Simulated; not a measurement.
# SnF: what a guessed cell relaxes into, part 3 of 3

Aim: relax a trial structure of SnF and see where it ends.

DFT PBE, scalar-relativistic, plane waves, PAW. The steps go on from the part before.

## Step 5: Changing settings: ecutrho_ratio 12, xc r2scan, occupations.method tetrahedron, ecutwfc left out, width left out

input.yaml reads:

```yaml
crystal:
  lattice:
    - [3.0098753822, 0.0, 0.0]
    - [0.0, 3.0098753822, 0.0]
    - [0.0, 0.0, 4.004912102]
  atoms:
    - { symbol: Sn, position: [0.0, 0.0, 0.0] }
    - { symbol: F, position: [0.5, 0.5, 0.5] }
basis:
  ecutrho_ratio: 12
kpoints:
  mp_grid: { grid: [18, 18, 14] }
hamiltonian:
  xc: r2scan
scf:
  occupations: { method: tetrahedron }
output:
  forces: true
  eigenvalues: true
  stress: true
```

Run with:

```
dft run input.yaml --threads 1 --pin off --max-ram 2560MiB --backend cpu --events-out ev --progress --plain --runs-dir out
```

Standard output, shortened:

```text
Warning: output.forces, output.stress, relax.cell or npt_langevin: where a Kohn–Sham band that disperses or a degenerate level is filled in part under the method tetrahedron, the forces or the stress that this run publishes need not agree with its energy (scf.occupations.method in the [...]
Warning: RAYON_NUM_THREADS=1 ignored (pool sized by the plan → 1); use --threads N
[...]
Pseudopotentials: kind: paw
Pseudopotential: Sn, paw, valence charge 14, recommended cutoff 500 eV (meta_gga), Sn.paw
Pseudopotential: F, paw, valence charge 7, recommended cutoff 500 eV (meta_gga), F.paw
[...]
Entropy (-TS):   -0.000004 eV (-0.002 meV/atom)
Fermi energy:    8.859811 eV
[...]
--- Forces (eV/Å), atoms counted from 1 ---
  atom   1  Sn     0.00000000     0.00000000     0.00000000
  atom   2  F      0.00000000    -0.00000000     0.00000000
[...]
--- Stress (GPa, compression-positive) ---
       -3.340843       0.000000       0.000000
        0.000000      -3.340843       0.000000
        0.000000       0.000000      -0.814372
  P = ⅓ Tr σ = -2.4987 GPa (-24.987 kbar)
--- Band table (eV; the first three rows and the last of 440) ---
  k-point 0: bands = ["-15.2647", "-13.9680", "-13.9613", "-13.6933", "-13.6933", "-13.4882", "-0.6856", "3.5721", "4.9595", "4.9595", "12.0589", "15.7048", "16.6412", "16.6412", "18.8123"]
[...]
```

Wall time 26 s (1 thread of Arm Neoverse V2, shared host); peak memory 0.93 GiB.

| run | ending | energy change | pressure (GPa) | gap (eV) | force (eV/Å) | cycles | time |
| --- | --- | --- | --- | --- | --- | --- | --- |
| step 4 | converged | - | 0.0 | 0.00 | 0.00 | - | 71 s |
| variant | converged | not comparable | -2.5 | 0.00 | 0.00 | 6 | 26 s |

A change of functional puts the total energy on another scale; the pressure goes from 0.0 to -2.5 GPa. The numerical grids, smearing and cutoff changed too.

## Step 6: What came out

The summary covers parts 1 to 3. Changes of volume or cell count from the first structure of part 1.

| quantity | value |
| --- | --- |
| symmetry at the end (tolerance 0.05 Å) | space group P4/mmm (No. 123) |
| conventional cell | a = 3.010 Å, b = 3.010 Å, c = 4.005 Å, α = 90.00°, β = 90.00°, γ = 90.00° |
| volume | 18.14 Å³/atom |
| energy over the elements (uncorrected; H, N, O, F and Cl as molecules), grey Sn | -1.17 eV/atom |
| gap on the mesh | none (metal) |

**Reading.** The space group P4/mmm (No. 123) is kept, and the volume per atom shrinks by 13.5 % from the first guess. A negative formation energy is needed for stability but isn't enough; other structures and compounds were not set against it here. No finished test with a distortion of lower symmetry is shown, so the end may be a saddle point. Spin polarisation is off in the runs that give these values; a magnetic solution could lie lower.
